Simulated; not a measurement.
# Al2O3: the cost of one run

Program: an electronic-structure code. Level of theory: DFT PBE, scalar-relativistic, plane waves, PAW. These are calculated values, not measurements.

### Step 1. The system as given

The structure is trigonal, space group R-3 (No. 148). Conventional cell: a = 4.798 Å, b = 4.798 Å, c = 13.388 Å, α = 90.00°, β = 90.00°, γ = 120.00°. Al (site symmetry -3) is surrounded by 6 O at 1.91 Å. Al (site symmetry -3) is surrounded by 6 O at 1.92 Å. Al (site symmetry 3) has 6 O at 1.83 to 2.00 Å in its first shell of neighbours. O (site symmetry 1) is surrounded by 4 Al at 1.83 to 2.00 Å.

Structure file:

```cif
data_structure
_symmetry_space_group_name_H-M 'P 1'
_symmetry_Int_Tables_number 1
_cell_length_a 7.1137
_cell_length_b 7.1137
_cell_length_c 7.1137
_cell_angle_alpha 84.817
_cell_angle_beta 84.817
_cell_angle_gamma 84.817
_cell_volume 355.83
loop_
_atom_site_label
_atom_site_type_symbol
_atom_site_fract_x
_atom_site_fract_y
_atom_site_fract_z
_atom_site_occupancy
Al1 Al 0.00000 0.00000 0.00000 1
Al2 Al 0.50000 0.50000 0.00000 1
Al3 Al 0.50000 0.00000 0.50000 1
Al4 Al 0.00000 0.50000 0.50000 1
Al5 Al 0.50000 0.50000 0.50000 1
Al6 Al 0.00000 0.00000 0.50000 1
Al7 Al 0.00000 0.50000 0.00000 1
Al8 Al 0.50000 0.00000 0.00000 1
Al9 Al 0.69320 0.69320 0.69320 1
Al10 Al 0.19320 0.19320 0.69320 1
Al11 Al 0.19320 0.69320 0.19320 1
Al12 Al 0.69320 0.19320 0.19320 1
Al13 Al 0.30680 0.30680 0.30680 1
Al14 Al 0.80680 0.80680 0.30680 1
Al15 Al 0.80680 0.30680 0.80680 1
Al16 Al 0.30680 0.80680 0.80680 1
O1 O 0.41417 0.55820 0.25200 1
O2 O 0.91417 0.05820 0.25200 1
O3 O 0.91417 0.55820 0.75201 1
O4 O 0.41417 0.05820 0.75201 1
O5 O 0.44180 0.74799 0.58583 1
O6 O 0.94180 0.24799 0.58583 1
O7 O 0.94180 0.74799 0.08583 1
O8 O 0.44180 0.24799 0.08583 1
O9 O 0.74799 0.58583 0.44180 1
O10 O 0.24799 0.08583 0.44180 1
O11 O 0.24799 0.58583 0.94180 1
O12 O 0.74799 0.08583 0.94180 1
O13 O 0.25200 0.41417 0.55820 1
O14 O 0.75201 0.91417 0.55820 1
O15 O 0.75201 0.41417 0.05820 1
O16 O 0.25200 0.91417 0.05820 1
O17 O 0.55820 0.25200 0.41417 1
O18 O 0.05820 0.75201 0.41417 1
O19 O 0.05820 0.25200 0.91417 1
O20 O 0.55820 0.75201 0.91417 1
O21 O 0.58583 0.44180 0.74799 1
O22 O 0.08583 0.94180 0.74799 1
O23 O 0.08583 0.44180 0.24799 1
O24 O 0.58583 0.94180 0.24799 1
```

The runs take a perfect supercell of 40 atoms; the defect goes to fractional position (0.000, 0.000, 0.000).

### Step 2. The perfect supercell

input.yaml

```yaml
crystal:
  lattice:
    - [-4.7976, -2.769896, 4.462709]
    - [4.7976, -2.769896, 4.462709]
    - [0.0, 5.539791, 4.462709]
  atoms:
    - { symbol: Al, position: [0.0, 0.0, 0.0] }
    - { symbol: Al, position: [0.5, 0.5, 0.0] }
    - { symbol: Al, position: [0.5, 0.0, 0.5] }
    - { symbol: Al, position: [0.0, 0.5, 0.5] }
    - { symbol: Al, position: [0.5, 0.5, 0.5] }
    - { symbol: Al, position: [0.0, 0.0, 0.5] }
    - { symbol: Al, position: [0.0, 0.5, 0.0] }
    - { symbol: Al, position: [0.5, 0.0, 0.0] }
    - { symbol: Al, position: [0.693198, 0.693198, 0.693198] }
    - { symbol: Al, position: [0.193198, 0.193198, 0.693198] }
    - { symbol: Al, position: [0.193198, 0.693198, 0.193198] }
    - { symbol: Al, position: [0.693198, 0.193198, 0.193198] }
    - { symbol: Al, position: [0.306802, 0.306802, 0.306802] }
    - { symbol: Al, position: [0.806802, 0.806802, 0.306802] }
    - { symbol: Al, position: [0.806802, 0.306802, 0.806802] }
    - { symbol: Al, position: [0.306802, 0.806802, 0.806802] }
    - { symbol: O, position: [0.414167, 0.5582, 0.252005] }
    - { symbol: O, position: [0.914167, 0.0582, 0.252005] }
    - { symbol: O, position: [0.914167, 0.5582, 0.752005] }
    - { symbol: O, position: [0.414167, 0.0582, 0.752005] }
    - { symbol: O, position: [0.4418, 0.747995, 0.585833] }
    - { symbol: O, position: [0.9418, 0.247995, 0.585833] }
    - { symbol: O, position: [0.9418, 0.747995, 0.085833] }
    - { symbol: O, position: [0.4418, 0.247995, 0.085833] }
    - { symbol: O, position: [0.747995, 0.585833, 0.4418] }
    - { symbol: O, position: [0.247995, 0.085833, 0.4418] }
    - { symbol: O, position: [0.247995, 0.585833, 0.9418] }
    - { symbol: O, position: [0.747995, 0.085833, 0.9418] }
    - { symbol: O, position: [0.252005, 0.414167, 0.5582] }
    - { symbol: O, position: [0.752005, 0.914167, 0.5582] }
    - { symbol: O, position: [0.752005, 0.414167, 0.0582] }
    - { symbol: O, position: [0.252005, 0.914167, 0.0582] }
    - { symbol: O, position: [0.5582, 0.252005, 0.414167] }
    - { symbol: O, position: [0.0582, 0.752005, 0.414167] }
    - { symbol: O, position: [0.0582, 0.252005, 0.914167] }
    - { symbol: O, position: [0.5582, 0.752005, 0.914167] }
    - { symbol: O, position: [0.585833, 0.4418, 0.747995] }
    - { symbol: O, position: [0.085833, 0.9418, 0.747995] }
    - { symbol: O, position: [0.085833, 0.4418, 0.247995] }
    - { symbol: O, position: [0.585833, 0.9418, 0.247995] }
basis:
  ecutwfc: 420
  fft_grid_basis: typed
kpoints:
  mp_grid: { grid: [3, 3, 3] }
hamiltonian:
  xc: pbe
  pseudopotentials: { kind: paw }
scf:
  occupations: { method: gaussian, width: 0.05 }
output:
  forces: true
  stress: false
  eigenvalues: true
  bader: false
  write_density: true
  volumetric_format: npy
```

On the command line:

```bash
$ dft run input.yaml --threads 4 --pin off --max-ram 10240MiB --backend cpu --events-out ev --progress --plain --runs-dir out
```

**Question.** How long does this run take on 4 threads of Arm Neoverse V2, shared host, and how much memory does it need?

About 4.8 s, with a peak of 1.3 GiB.
